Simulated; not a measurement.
# Sr3Ca: energies, forces and stress near the listed structure

Each case is one self-consistent run.

Method: DFT PBEsol, scalar-relativistic, plane waves, PAW.

## Step 1: The starting structure

It takes space group Pm-3m (No. 221, cubic). The conventional cell has a = 5.989 Å, b = 5.989 Å, c = 5.989 Å, α = 90.00°, β = 90.00°, γ = 90.00°. Sr (site symmetry 4/mmm) has 8 Sr at 4.23 Å and 4 Ca at 4.23 Å as nearest neighbours. Ca (site symmetry m-3m) has 12 Sr at 4.23 Å as nearest neighbours.

Coordinates:

```
Sr Ca
1.0
     5.98875    0.00000    0.00000
     0.00000    5.98875    0.00000
     0.00000    0.00000    5.98875
Sr Ca
3 1
Direct
  0.00000 0.50000 0.50000
  0.50000 0.00000 0.50000
  0.50000 0.50000 0.00000
  0.00000 0.00000 0.00000
```

The structure comes from the Materials Project (structure only).

## Step 2: A distortion of lower symmetry

What differs from the listed cell: strain xx, yy, zz, yz, xz, xy = +7.6, +7.6, -1.4, +0.0, +0.0, +0.0 %; atoms moved by 0.15 Å root mean square, at most 0.25 Å.

Input file input.yaml:

```yaml
crystal:
  lattice:
    - [6.4467121202, 0.0, 0.0]
    - [0.0, 6.4467121202, 0.0]
    - [0.0, 0.0, 5.9077244189]
  atoms:
    - { symbol: Sr, position: [0.0, 0.5, 0.5194007927] }
    - { symbol: Sr, position: [0.5, 0.0, 0.5194007927] }
    - { symbol: Sr, position: [0.5, 0.5, -0.0418043251] }
    - { symbol: Ca, position: [0.0, 0.0, 0.0030027396] }
basis:
  ecutwfc: 420
kpoints:
  mp_grid: { grid: [6, 6, 6] }
hamiltonian:
  xc: pbesol
scf:
  occupations: { method: gaussian, width: 0.1 }
output:
  forces: true
  stress: true
  eigenvalues: true
```

The program printed, cut to the lines that bear on the results:

```text
Warning: RAYON_NUM_THREADS=1 ignored (pool sized by the plan → 1); use --threads N
[...]
Pseudopotentials: kind: paw
Pseudopotential: Sr, paw, valence charge 10, recommended cutoff 420 eV (normal), Sr.paw
Pseudopotential: Ca, paw, valence charge 10, recommended cutoff 420 eV (normal), Ca.paw
Functional definition: PBEsol
[...]
Crystal: 4 atoms, lattice volume = 245.526 Å³
Basis set: ecut = 420 eV, 4767 PW (Γ), exchange–correlation on 90×90×80 points (8 copies of the dense FFT grid, shifted against one another)
Bands: 24, of which v1, the nominal top of the filled ones, is band 20 counted from 1 (19 counted from 0)
Symmetry: 8 space group operations
Space group: P4mm (ITA 99), of the structure as read, at distance tolerance 6.3e-5 Å
k-points: 40 of 216 (time reversal used)
[...]
SCF iter   1: F=—  HF=-12269.854153 eV  |F-HF|=—  |Δ(HF+E_count)|=         —  Δρ=1.52e-3  dr2=1.29e-2  ethr=1.77e-3  ⟨swp⟩=10.4  Hψ=12316  notcnv=0
[...]
SCF iter   7: F=-12269.853977 eV  HF=-12269.853977 eV  |F-HF|=2.33e-9  |Δ(HF+E_count)|=   5.14e-8  Δρ=1.03e-6  dr2=4.34e-9  ethr=2.50e-10  ⟨swp⟩=12.6  Hψ=6184  notcnv=0
[...]
SCF converged after 7 iterations
Free energy (F): -12269.853977 eV
[...]
E sigma→0 (E₀):  -12269.838323 eV
Entropy (-TS):   -0.031309 eV (-7.827 meV/atom)
Fermi energy:    3.860421 eV
[...]
--- Forces (eV/Å), atoms counted from 1 ---
  atom   1  Sr    -0.00000000     0.00000000    -0.25767421
  atom   2  Sr     0.00000000     0.00000000    -0.25767421
  atom   3  Sr     0.00000000     0.00000000     0.51073360
  atom   4  Ca     0.00000000     0.00000000     0.00461218
[...]
--- Stress (GPa, compression-positive) ---
       -2.018223       0.000000      -0.000000
        0.000000      -2.018223       0.000000
       -0.000000       0.000000      -1.778977
  P = ⅓ Tr σ = -1.9385 GPa (-19.385 kbar)
--- Band table (eV; the first three rows and the last of 40) ---
[...]
```

It took 28 s on 1 thread of an Arm CPU, shared host; peak memory 0.49 GiB.

## Step 3: A change within the space group

What differs from the listed cell: strain xx, yy, zz, yz, xz, xy = +3.6, +3.6, +3.6, +0.0, +0.0, +0.0 %.

Input file input.yaml:

```yaml
crystal:
  lattice:
    - [6.2059642803, 0.0, 0.0]
    - [0.0, 6.2059642803, 0.0]
    - [0.0, 0.0, 6.2059642803]
  atoms:
    - { symbol: Sr, position: [0.0, 0.5, 0.5] }
    - { symbol: Sr, position: [0.5, 0.0, 0.5] }
    - { symbol: Sr, position: [0.5, 0.5, 0.0] }
    - { symbol: Ca, position: [0.0, 0.0, 0.0] }
basis:
  ecutwfc: 420
kpoints:
  mp_grid: { grid: [8, 8, 8] }
hamiltonian:
  xc: pbesol
scf:
  occupations: { method: gaussian, width: 0.1 }
output:
  forces: true
  stress: true
  eigenvalues: true
  populations: true
```

The program printed, cut to the lines that bear on the results:

```text
Warning: RAYON_NUM_THREADS=1 ignored (pool sized by the plan → 1); use --threads N
[...]
[... 4 set-up lines as earlier in the session ...]
[...]
Crystal: 4 atoms, lattice volume = 239.016 Å³
Basis set: ecut = 420 eV, 4697 PW (Γ), exchange–correlation on 90×90×90 points (8 copies of the dense FFT grid, shifted against one another)
Bands: 24, of which v1, the nominal top of the filled ones, is band 20 counted from 1 (19 counted from 0)
Symmetry: 48 space group operations
Space group: Pm-3m (ITA 221), of the structure as read, at distance tolerance 6.2e-5 Å
k-points: 35 of 512
[...]
SCF iter   1: F=—  HF=-12270.038685 eV  |F-HF|=—  |Δ(HF+E_count)|=         —  Δρ=1.54e-3  dr2=1.34e-2  ethr=1.77e-3  ⟨swp⟩=10.7  Hψ=10753  notcnv=0
[...]
SCF converged after 7 iterations
Free energy (F): -12270.038295 eV
[...]
E sigma→0 (E₀):  -12270.020759 eV
Entropy (-TS):   -0.035072 eV (-8.768 meV/atom)
Fermi energy:    4.017246 eV
[...]
--- Forces (eV/Å), atoms counted from 1 ---
  atom   1  Sr     0.00000000    -0.00000000     0.00000000
  atom   2  Sr     0.00000000    -0.00000000    -0.00000000
  atom   3  Sr     0.00000000    -0.00000000    -0.00000000
  atom   4  Ca    -0.00000000    -0.00000000    -0.00000000
[...]
--- Stress (GPa, compression-positive) ---
       -1.925506       0.000000       0.000000
        0.000000      -1.925506       0.000000
        0.000000       0.000000      -1.925506
  P = ⅓ Tr σ = -1.9255 GPa (-19.255 kbar)
--- Band table (eV; the first three rows and the last of 35) ---
[...]
--- Löwdin populations: 4 sites ---
  site symbol       q [e]
     0     Sr      9.5370
     1     Sr      9.5370
     2     Sr      9.5370
     3     Ca      9.5632
  spilling = 0.045643 (of n_electrons = 40.000000)
```

It took 19 s on 1 thread of an Arm CPU, shared host; peak memory 0.49 GiB.

Per atom:

```
atom  Löwdin electrons
 Sr1              9.54
 Sr2              9.54
 Sr3              9.54
 Ca4              9.56
```

The Löwdin counts miss 1.83 of the 40 electrons, which the atomic orbitals do not span, so they are no charges.

## Step 4: A change within the space group

What differs from the listed cell: strain xx, yy, zz, yz, xz, xy = -3.5, -3.5, -3.5, +0.0, +0.0, +0.0 %.

Edit input.yaml of step 3 so:

```diff
@@ -2,5 +2,5 @@
   lattice:
-    - [6.2059642803, 0.0, 0.0]
-    - [0.0, 6.2059642803, 0.0]
-    - [0.0, 0.0, 6.2059642803]
+    - [5.7767504075, 0.0, 0.0]
+    - [0.0, 5.7767504075, 0.0]
+    - [0.0, 0.0, 5.7767504075]
   atoms:
```

The program printed:

```text
Warning: RAYON_NUM_THREADS=1 ignored (pool sized by the plan → 1); use --threads N
Engine: dft, aarch64-unknown-linux-gnu
[... 4 set-up lines as earlier in the session ...]
  exchange = pbesol_x
  correlation = pbesol_c
Crystal: 4 atoms, lattice volume = 192.775 Å³
Basis set: ecut = 420 eV, 3791 PW (Γ), exchange–correlation on 80×80×80 points (8 copies of the dense FFT grid, shifted against one another)
Bands: 24, of which v1, the nominal top of the filled ones, is band 20 counted from 1 (19 counted from 0)
[... 1 set-up line as earlier in the session ...]
Space group: Pm-3m (ITA 221), of the structure as read, at distance tolerance 5.8e-5 Å
k-points: 35 of 512
Non-local potential: Sr, projectors of the file, l = 0: 3, l = 1: 2, l = 2: 2
Non-local potential: Ca, projectors of the file, l = 0: 3, l = 1: 2, l = 2: 2
PAW form: soft (Blöchl's): semilocal exchange-correlation on the pseudo side does not see the compensation charge
PAW frozen core: Sr, regenerated for the run's functional, and the local potential with it (the file was generated under x = pbe(κ = 0.804, μ = 0.2195149727645171), c = pbe(β = 0.06672455060314922))
PAW frozen core: Ca, regenerated for the run's functional, and the local potential with it (the file was generated under x = pbe(κ = 0.804, μ = 0.2195149727645171), c = pbe(β = 0.06672455060314922))
PAW one-centre angular grid: Sr, 110 points (default); XC on 64 Gauss nodes
PAW one-centre angular grid: Ca, 110 points (default); XC on 64 Gauss nodes
Initial density: superposition of atomic densities (neutral atoms: chi_scale 0, normalization atom), corrected by the library's trained network
Initial wavefunctions: pseudopotential atomic-orbital guess
Functional: x = pbesol(κ = 0.804, μ = 0.12345679012345678), c = pbesol(β = 0.046)
SCF iter   1: F=—  HF=-12270.335677 eV  |F-HF|=—  |Δ(HF+E_count)|=         —  Δρ=1.81e-3  dr2=1.06e-2  ethr=1.77e-3  ⟨swp⟩=9.0  Hψ=4494  notcnv=0
preconditioner: auto → Kerker (q_TF=auto, 2.099 Å⁻¹)  [metal: Δε(μ)=0.026 eV  Ē_g=1.841 eV  σ=0.100 eV  W_gap=0.14  n_scr=26 (ndim 8)  ℏωp=7.6 eV  f_vac=0.000  D(μ)=5.82/eV (n_scr^D=32)]
SCF iter   2: F=—  HF=-12270.336916 eV  |F-HF|=—  |Δ(HF+E_count)|=   1.24e-3  Δρ=9.39e-4  dr2=3.83e-3  ethr=2.66e-5  ⟨swp⟩=3.0  Hψ=1906  notcnv=0
SCF iter   3: F=—  HF=-12270.336313 eV  |F-HF|=—  |Δ(HF+E_count)|=   6.03e-4  Δρ=2.11e-4  dr2=1.41e-4  ethr=9.57e-6  ⟨swp⟩=2.0  Hψ=1070  notcnv=0
SCF iter   4: F=—  HF=-12270.336281 eV  |F-HF|=—  |Δ(HF+E_count)|=   3.20e-5  Δρ=8.86e-5  dr2=1.76e-5  ethr=3.54e-7  ⟨swp⟩=2.0  Hψ=1554  notcnv=0
SCF iter   5: F=—  HF=-12270.336232 eV  |F-HF|=—  |Δ(HF+E_count)|=   4.91e-5  Δρ=2.17e-5  dr2=1.77e-6  ethr=4.40e-8  ⟨swp⟩=2.1  Hψ=1562  notcnv=0
SCF iter   6: F=—  HF=-12270.336231 eV  |F-HF|=—  |Δ(HF+E_count)|=   1.56e-7  Δρ=8.75e-6  dr2=1.41e-7  ethr=4.42e-9  ⟨swp⟩=1.9  Hψ=910  notcnv=0
SCF iter   7: F=-12270.336231 eV  HF=-12270.336231 eV  |F-HF|=1.73e-9  |Δ(HF+E_count)|=   3.53e-8  Δρ=9.89e-7  dr2=3.34e-9  ethr=2.50e-10  ⟨swp⟩=7.6  Hψ=4017  notcnv=0
SCF 1 converged in 7 iterations: F = -12270.336231 eV  dr2 = 3.34e-9
SCF converged after 7 iterations
Free energy (F): -12270.336231 eV
Harris-Foulkes:  -12270.336231 eV  (|F-HF|=1.73e-9)
Internal energy: -12270.306802 eV  (E = F + TS)
E sigma→0 (E₀):  -12270.321517 eV
Entropy (-TS):   -0.029430 eV (-7.357 meV/atom)
Fermi energy:    5.477296 eV
--- Per-component energies (eV) ---
  E_band       = -561.094372
  E_kinetic    = 1001.621325
  E_local      = -3095.519952  (includes V_loc(G=0)·N_el)
  E_nonlocal   = 677.604264
  E_hartree    = 845.116999
  E_xc         = -643.493361
  E_vxc        = -645.116550  (∫ρ·V_xc dr)
  E_paw        = -8770.430331  (= ΣΔE_a)
  E_vpaw       = -189.917400  (= ΣTr[D̂ρ^β])
  E_aug_tail   = -0.000009  (compensation charges beyond the density's cutoff)
  E_ewald      = -2285.727573
  E_core_change = 0.521837  (= ΣΔE_core)
  E_smearing   = -0.029430  (= −TS)
  E_closure    = -0.000000  (closes the sum)
  Σ components = -12270.336231   (vs F -12270.336231, Δ=0.00e0)
--- Forces (eV/Å), atoms counted from 1 ---
  atom   1  Sr     0.00000000     0.00000000     0.00000000
  atom   2  Sr     0.00000000    -0.00000000    -0.00000000
  atom   3  Sr     0.00000000    -0.00000000    -0.00000000
  atom   4  Ca    -0.00000000    -0.00000000    -0.00000000
  max |Σ_I F_I| component: 2.64e-29 eV/Å
--- Stress (GPa, compression-positive) ---
        0.203961      -0.000000       0.000000
       -0.000000       0.203961       0.000000
        0.000000       0.000000       0.203961
  P = ⅓ Tr σ = 0.2040 GPa (2.040 kbar)
--- Band table (eV; the first three rows and the last of 35) ---
  k-point 0: bands = ["-36.6060", "-30.8084", "-30.7824", "-30.7824", "-17.6685", "-17.6685", "-17.6685", "-12.9237", "-12.9237", "-12.9237", "-12.7898", "-12.7898", "-12.7898", "-12.7157", "-12.7157", "-12.7157", "1.6160", "4.6191", "4.8694", "4.8694", "5.7997", "5.7997", "5.7997", "6.6359"]
  k-point 1: bands = ["-36.6060", "-30.8075", "-30.7833", "-30.7824", "-17.6685", "-17.6684", "-17.6684", "-12.9192", "-12.9192", "-12.9166", "-12.7912", "-12.7912", "-12.7903", "-12.7245", "-12.7190", "-12.7190", "1.7077", "4.5819", "4.8261", "4.9526", "5.8185", "5.8185", "5.8531", "6.5918"]
  k-point 2: bands = ["-36.6060", "-30.8051", "-30.7857", "-30.7824", "-17.6686", "-17.6684", "-17.6684", "-12.9073", "-12.9073", "-12.8962", "-12.7959", "-12.7959", "-12.7916", "-12.7491", "-12.7269", "-12.7269", "1.9770", "4.1874", "4.9911", "5.1825", "5.8734", "5.8734", "6.0113", "6.4782"]
  k-point 34: bands = ["-36.6060", "-30.7910", "-30.7910", "-30.7910", "-17.6692", "-17.6692", "-17.6692", "-12.9995", "-12.9001", "-12.9001", "-12.9001", "-12.7270", "-12.7270", "-12.7193", "-12.7193", "-12.7193", "4.0713", "4.4038", "4.4038", "4.4038", "5.5171", "5.5171", "5.5171", "5.7758"]
--- Löwdin populations: 4 sites ---
  site symbol       q [e]
     0     Sr      9.5356
     1     Sr      9.5356
     2     Sr      9.5356
     3     Ca      9.5575
  spilling = 0.045891 (of n_electrons = 40.000000)
```

Run time: 12 s. Hardware: 1 thread of an Arm CPU, shared host; peak memory 0.42 GiB.

By site:

```csv
atom,Löwdin electrons
Sr1,9.54
Sr2,9.54
Sr3,9.54
Ca4,9.56
```

The Löwdin counts miss 1.84 of the 40 electrons, which the atomic orbitals do not span, so they are no charges.

## Step 5: A distortion of lower symmetry

Against the listed cell: strain xx, yy, zz, yz, xz, xy = +3.4, +3.4, +3.4, +1.0, +1.0, -1.0 %.

Edit input.yaml of step 4 so:

```diff
@@ -2,5 +2,5 @@
   lattice:
-    - [5.7767504075, 0.0, 0.0]
-    - [0.0, 5.7767504075, 0.0]
-    - [0.0, 0.0, 5.7767504075]
+    - [6.1909923997, -0.0598875224, 0.0598875224]
+    - [-0.0598875224, 6.1909923997, 0.0598875224]
+    - [0.0598875224, 0.0598875224, 6.1909923997]
   atoms:
@@ -13,3 +13,3 @@
 kpoints:
-  mp_grid: { grid: [8, 8, 8] }
+  mp_grid: { grid: [6, 6, 6] }
 hamiltonian:
@@ -22,2 +22 @@
   eigenvalues: true
-  populations: true
```

The program printed, cut to the lines that bear on the results:

```text
Warning: RAYON_NUM_THREADS=1 ignored (pool sized by the plan → 1); use --threads N
[...]
[... 4 set-up lines as earlier in the session ...]
[...]
Crystal: 4 atoms, lattice volume = 237.224 Å³
Basis set: ecut = 420 eV, 4637 PW (Γ), exchange–correlation on 90×90×90 points (8 copies of the dense FFT grid, shifted against one another)
Bands: 24, of which v1, the nominal top of the filled ones, is band 20 counted from 1 (19 counted from 0)
Symmetry: 12 space group operations
Space group: R-3m (ITA 166), of the structure as read, at distance tolerance 6.2e-5 Å
k-points: 32 of 216
[...]
SCF iter   1: F=—  HF=-12270.056985 eV  |F-HF|=—  |Δ(HF+E_count)|=         —  Δρ=1.55e-3  dr2=1.30e-2  ethr=1.77e-3  ⟨swp⟩=10.7  Hψ=9989  notcnv=0
[...]
SCF iter   6: F=-12270.056317 eV  HF=-12270.056317 eV  |F-HF|=2.20e-8  |Δ(HF+E_count)|=   3.21e-7  Δρ=3.77e-6  dr2=5.30e-8  ethr=2.50e-10  ⟨swp⟩=12.0  Hψ=5462  notcnv=0
[...]
SCF converged after 6 iterations
Free energy (F): -12270.056317 eV
[...]
E sigma→0 (E₀):  -12270.040675 eV
Entropy (-TS):   -0.031284 eV (-7.821 meV/atom)
Fermi energy:    4.060543 eV
[...]
--- Forces (eV/Å), atoms counted from 1 ---
  atom   1  Sr    -0.00000000     0.00000000     0.00000000
  atom   2  Sr    -0.00000000     0.00000000    -0.00000000
  atom   3  Sr     0.00000000     0.00000000     0.00000000
  atom   4  Ca    -0.00000000     0.00000000     0.00000000
[...]
--- Stress (GPa, compression-positive) ---
       -1.859777       0.140538      -0.140538
        0.140538      -1.859777      -0.140538
       -0.140538      -0.140538      -1.859777
  P = ⅓ Tr σ = -1.8598 GPa (-18.598 kbar)
--- Band table (eV; the first three rows and the last of 32) ---
[...]
```

Run time: 15 s. Hardware: 1 thread of an Arm CPU, shared host; peak memory 0.48 GiB.

## Step 6: Summary of results

```
step                             case  energy (meV/atom)  pressure (GPa)  largest force (eV/Å)  gap on the mesh (eV)
             listed cell, run earlier                  0            -1.1                  0.00                  0.00
   2   a distortion of lower symmetry            +103.6*            -1.9                  0.51                  0.00
   3  a change within the space group              +57.9            -1.9                  0.00                  0.00
   4  a change within the space group              -17.2             0.2                  0.00                  0.00
   5   a distortion of lower symmetry             +53.0*            -1.9                  0.00                  0.00
```

Energies are counted from the listed cell, with the smearing taken to zero; a star marks another k mesh, which can shift energies by itself, so starred rows don't rank against the others. A gap of 0.00 means none on the mesh at this level.

In words: The listed cell carries -1.1 GPa and forces up to 0.00 eV/Å at this level, so it is not this functional's equilibrium. Step 4 lies 17.2 meV/atom under the listed cell, so the listed cell is not the lowest arrangement at this level. Among the distorted cells of the listed formula and level the largest force, 0.51 eV/Å, acts on Sr3 in step 2. The pressure is 0.2 GPa in the smallest cell and -1.9 GPa in the largest; between them shape and moved atoms count too. The distorted cells of the listed formula and level show no gap on the mesh.
